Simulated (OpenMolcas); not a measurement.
# Ir⁶⁺ among point charges: CASSCF and CASPT2 levels and susceptibility, part 2 of 2

How does a field of 8 point charges split the states of Ir⁶⁺, and what χT follows?

OpenMolcas 26.06; ANO-RCC-VTZP, DKH2, active space 3 electrons in 5 orbitals (5d), orbitals: per spin and parity. Surroundings: 8 point charges of -1.2 e arranged as a cube (Oh), 2.1 Å from the ion.

## 6. CASPT2: IPEA 0.25, imaginary shift 0.1 (closed shells correlated: 5s 5p)

Input file a.inp:

```
>>> COPY JOB001 $Project.JobIph
&CASPT2
Multistate=10 1 2 3 4 5 6 7 8 9 10
NoMult
Frozen=14 16
IPEA=0.25
Imaginary=0.1
MaxIter=60
WThr=0.0 0.3 0.05
PrWF=0.5
NoMix
>>> COPY JOB002 $Project.JobIph
&CASPT2
Multistate=40 1 2 3 4 5 6 7 8 9 10 11 12 13 14 15 16 17 18 19 20 21 22
23 24 25 26 27 28 29 30 31 32 33 34 35 36 37 38 39 40
NoMult
Frozen=14 16
IPEA=0.25
Imaginary=0.1
MaxIter=60
WThr=0.0 0.3 0.05
PrWF=0.5
NoMix
```

Run with:

```
OMP_NUM_THREADS=1 MOLCAS_MEM=1689 MOLCAS_PROJECT=a pymolcas a.inp > a.log
```

Standard output:

```text
Orbital specifications:
      -----------------------

      Symmetry species                           1   2
                                                ag  au
      Frozen orbitals                           14  16
      Inactive orbitals                          1   3
      Active orbitals                            5   0
      Secondary orbitals                        22  23
      Deleted orbitals                           0   0
      Number of basis functions                 42  42
Type of calculation                        SS-CASPT2
      Fock operator                              state-specific
      IPEA shift                                 0.25
      Real shift                                 0.00
      Imaginary shift                            0.10
      The input orbitals will be transformed to quasi-canonical
Reference energy:      -17817.0288658165
      E2 (Non-variational):      -0.2323971211
      Shift correction:          -0.0000559528
      E2 (Variational):          -0.2324530739
      Total energy:          -17817.2613188904
      Residual norm:              0.0000003986
      Reference weight:           0.96706
      Contributions to the CASPT2 correlation energy
      Active & Virtual Only:         -0.0143646331
      One Inactive Excited:          -0.1085788833
      Two Inactive Excited:          -0.1094536047
Reference energy:      -17817.0288658165
      E2 (Non-variational):      -0.2324650089
      Shift correction:          -0.0000560413
      E2 (Variational):          -0.2325210502
      Total energy:          -17817.2613868667
      Residual norm:              0.0000004060
      Reference weight:           0.96703
      Contributions to the CASPT2 correlation energy
      Active & Virtual Only:         -0.0144060501
      One Inactive Excited:          -0.1085957487
      Two Inactive Excited:          -0.1094632102
::    CASPT2 Root  1     Total energy: -17817.26131889
::    CASPT2 Root  2     Total energy: -17817.26138687
::    CASPT2 Root  3     Total energy: -17817.26212731
::    CASPT2 Root  4     Total energy: -17817.25032091
::    CASPT2 Root  5     Total energy: -17817.25005021
::    CASPT2 Root  6     Total energy: -17817.25000757
::    CASPT2 Root  7     Total energy: -17817.23528560
::    CASPT2 Root  8     Total energy: -17817.19642558
::    CASPT2 Root  9     Total energy: -17817.19688114
::    CASPT2 Root 10     Total energy: -17817.19688036
Orbital specifications:
      -----------------------

      Symmetry species                           1   2
                                                ag  au
      Frozen orbitals                           14  16
      Inactive orbitals                          1   3
      Active orbitals                            5   0
      Secondary orbitals                        22  23
      Deleted orbitals                           0   0
      Number of basis functions                 42  42
Type of calculation                        SS-CASPT2
      Fock operator                              state-specific
      IPEA shift                                 0.25
      Real shift                                 0.00
      Imaginary shift                            0.10
      The input orbitals will be transformed to quasi-canonical
Reference energy:      -17816.9587066222
      E2 (Non-variational):      -0.2400176100
      Shift correction:          -0.0000637896
      E2 (Variational):          -0.2400813996
      Total energy:          -17817.1987880218
      Residual norm:              0.0000003417
      Reference weight:           0.96519
      Contributions to the CASPT2 correlation energy
      Active & Virtual Only:         -0.0206722017
      One Inactive Excited:          -0.1090001587
      Two Inactive Excited:          -0.1103452496
Reference energy:      -17816.9587066222
      E2 (Non-variational):      -0.2401896278
      Shift correction:          -0.0000687061
      E2 (Variational):          -0.2402583339
      Total energy:          -17817.1989649560
      Residual norm:              0.0000003445
      Reference weight:           0.96492
      Contributions to the CASPT2 correlation energy
      Active & Virtual Only:         -0.0208336129
      One Inactive Excited:          -0.1090102828
      Two Inactive Excited:          -0.1103457321
::    CASPT2 Root  1     Total energy: -17817.19878802
::    CASPT2 Root  2     Total energy: -17817.19896496
::    CASPT2 Root  3     Total energy: -17817.19499285
::    CASPT2 Root  4     Total energy: -17817.19485369
::    CASPT2 Root  5     Total energy: -17817.19482936
::    CASPT2 Root  6     Total energy: -17817.19346945
::    CASPT2 Root  7     Total energy: -17817.19346022
::    CASPT2 Root  8     Total energy: -17817.19345211
::    CASPT2 Root  9     Total energy: -17817.18769332
::    CASPT2 Root 10     Total energy: -17817.18078345
::    CASPT2 Root 11     Total energy: -17817.18062510
::    CASPT2 Root 12     Total energy: -17817.18086429
::    CASPT2 Root 13     Total energy: -17817.17025147
::    CASPT2 Root 14     Total energy: -17817.17014440
::    CASPT2 Root 15     Total energy: -17817.17037655
::    CASPT2 Root 16     Total energy: -17817.17103281
::    CASPT2 Root 17     Total energy: -17817.17076523
::    CASPT2 Root 18     Total energy: -17817.17091521
::    CASPT2 Root 19     Total energy: -17817.16453021
::    CASPT2 Root 20     Total energy: -17817.16455830
::    CASPT2 Root 21     Total energy: -17817.15887454
::    CASPT2 Root 22     Total energy: -17817.15884933
::    CASPT2 Root 23     Total energy: -17817.15885040
::    CASPT2 Root 24     Total energy: -17817.16031388
::    CASPT2 Root 25     Total energy: -17817.16048253
::    CASPT2 Root 26     Total energy: -17817.15867149
::    CASPT2 Root 27     Total energy: -17817.15865329
::    CASPT2 Root 28     Total energy: -17817.15865365
::    CASPT2 Root 29     Total energy: -17817.11543187
::    CASPT2 Root 30     Total energy: -17817.11544053
```

Time for this run: 6.1 s (1 thread of Intel Xeon 6975P-C (Granite Rapids), shared host).

SS-CASPT2: lowest energy less the reference's lowest, -0.2327 hartree; reference weights 0.960 to 0.967.

Spin-free states, with their symmetry labels:

```
state  degeneracy  E (cm-1)  free-ion L (%)
  4T1           3         0          F (99)
  4T2           3      2521         F (100)
  4A2           1      5778         F (100)
   2E           2     13769          G (71)
  4T1           3     14240          P (99)
  2T2           3     14643          G (94)
  2T1           3     14957          G (83)
  2A1           1     16223         G (100)
  2T1           3     17745          P (68)
  2T2           3     19908          H (79)
  2T1           3     20050          H (90)
   2E           2     21304          H (81)
   2E           2     22214          D (88)
  2T1           3     22552          H (63)
  2T2           3     22595          D (80)
  2T1           3     32082          F (98)
  2T2           3     32102          F (99)
  2A2           1     32977         F (100)
  2T2           3     51359          D (99)
   2E           2     51692         D (100)
```

With spin-orbit coupling:

```json
{"E (cm-1)": "0", "Degeneracy": "4", "Label": "Γ8", "2S+1": "4", "g": ""}
{"E (cm-1)": "7650", "Degeneracy": "2", "Label": "Γ7", "2S+1": "4", "g": "1.96 1.96 1.96"}
{"E (cm-1)": "8950", "Degeneracy": "4", "Label": "Γ8", "2S+1": "4", "g": ""}
{"E (cm-1)": "14450", "Degeneracy": "2", "Label": "Γ7", "2S+1": "4", "g": "3.67 3.67 3.67"}
{"E (cm-1)": "14470", "Degeneracy": "4", "Label": "Γ8", "2S+1": "4", "g": ""}
{"E (cm-1)": "14900", "Degeneracy": "2", "Label": "Γ6", "2S+1": "4", "g": "2.13 2.13 2.13"}
{"E (cm-1)": "16760", "Degeneracy": "4", "Label": "Γ8", "2S+1": "4", "g": ""}
{"E (cm-1)": "17240", "Degeneracy": "2", "Label": "Γ6", "2S+1": "4", "g": "3.77 3.77 3.77"}
{"E (cm-1)": "18550", "Degeneracy": "4", "Label": "Γ8", "2S+1": "4", "g": ""}
{"E (cm-1)": "19100", "Degeneracy": "4", "Label": "Γ8", "2S+1": "2", "g": ""}
{"E (cm-1)": "20090", "Degeneracy": "2", "Label": "Γ6", "2S+1": "4", "g": "2.07 2.07 2.07"}
{"E (cm-1)": "27300", "Degeneracy": "2", "Label": "Γ7", "2S+1": "2", "g": "2.91 2.91 2.91"}
{"E (cm-1)": "27730", "Degeneracy": "4", "Label": "Γ8", "2S+1": "2", "g": ""}
{"E (cm-1)": "28120", "Degeneracy": "2", "Label": "Γ6", "2S+1": "2", "g": "0.84 0.84 0.84"}
{"E (cm-1)": "29020", "Degeneracy": "4", "Label": "Γ8", "2S+1": "2", "g": ""}
{"E (cm-1)": "29230", "Degeneracy": "2", "Label": "Γ6", "2S+1": "2", "g": "2.56 2.56 2.56"}
{"E (cm-1)": "29920", "Degeneracy": "2", "Label": "Γ7", "2S+1": "4", "g": "2.57 2.57 2.57"}
{"E (cm-1)": "29940", "Degeneracy": "4", "Label": "Γ8", "2S+1": "4", "g": ""}
{"E (cm-1)": "30460", "Degeneracy": "4", "Label": "Γ8", "2S+1": "2", "g": ""}
{"E (cm-1)": "34520", "Degeneracy": "4", "Label": "Γ8", "2S+1": "2", "g": ""}
{"E (cm-1)": "35710", "Degeneracy": "2", "Label": "Γ6", "2S+1": "2", "g": "1.33 1.33 1.33"}
{"E (cm-1)": "37940", "Degeneracy": "4", "Label": "Γ8", "2S+1": "2", "g": ""}
{"E (cm-1)": "38040", "Degeneracy": "2", "Label": "Γ6", "2S+1": "2", "g": "3.88 3.88 3.88"}
{"E (cm-1)": "38630", "Degeneracy": "2", "Label": "Γ7", "2S+1": "2", "g": "3.87 3.87 3.87"}
```

Powder χT (cm³ K/mol): 0.11 at 2 K, 0.11 at 5 K, 0.11 at 10 K, 0.11 at 20 K, 0.12 at 50 K, 0.12 at 100 K, 0.12 at 150 K, 0.12 at 200 K, 0.13 at 250 K, 0.13 at 300 K.

A ligand-field fit to the states below 45000 cm-1 gives 10Dq = -3026 cm-1, B = 814 cm-1 and C = 3544 cm-1 (C/B = 4.35), with a deviation of 309 cm-1.

## 7. The methods side by side

A. CASSCF
B. SS-CASPT2, IPEA 0.25, imaginary shift 0.1 (closed shells correlated: 5s 5p)

| method | ground state | first state of that spin (cm-1) | first gap with spin-orbit (cm-1) | χT at 300 K |
| --- | --- | --- | --- | --- |
| A | 4T1 | 4T2 2506 | 7237.9 | 0.12 |
| B | 4T1 | 4T2 2521 | 7651.1 | 0.13 |

## 8. Summary of results

The summary covers parts 1 to 2.

```
                                            quantity                                                                        value
                                              method  SS-CASPT2, IPEA 0.25, imaginary shift 0.1 (closed shells correlated: 5s 5p)
                              spin-free ground state                                              4T1, 3-fold in its orbital part
first state of the same spin within the active space                                                             4T2 at 2520 cm⁻¹
                                        lowest level                                                                    4-fold Γ8
                                          next level                                                                  7651.1 cm⁻¹
                                         χT at 300 K                                                               0.13 cm³ K/mol
                           effective moment at 300 K                                                                      1.01 μB
```

Cost by method:

| method | time of its own steps | time with the reference |
| --- | --- | --- |
| A. CASSCF | 7.4 s | 7.4 s |
| B. SS-CASPT2, IPEA 0.25, imaginary shift 0.1, +5s 5p | 6.1 s | 13 s |

Times are of one thread on a shared host.

The spin-free ground state (4T1) comes to 99 % from free-ion F terms and keeps the highest spin of the shell. χT at 300 K is 0.13, against 1.88 cm³ K/mol for the spin alone, so spin-orbit coupling lowers it. A ligand-field fit to the states below 45000 cm-1 gives 10Dq = -3026 cm-1, B = 814 cm-1 and C = 3544 cm-1 (C/B = 4.35), with a deviation of 309 cm-1. CASPT2 does not keep the components of a term degenerate, and the means are used. The field of point charges can differ much from that of real complexes. This is an electrostatic model: the charges have no orbitals.
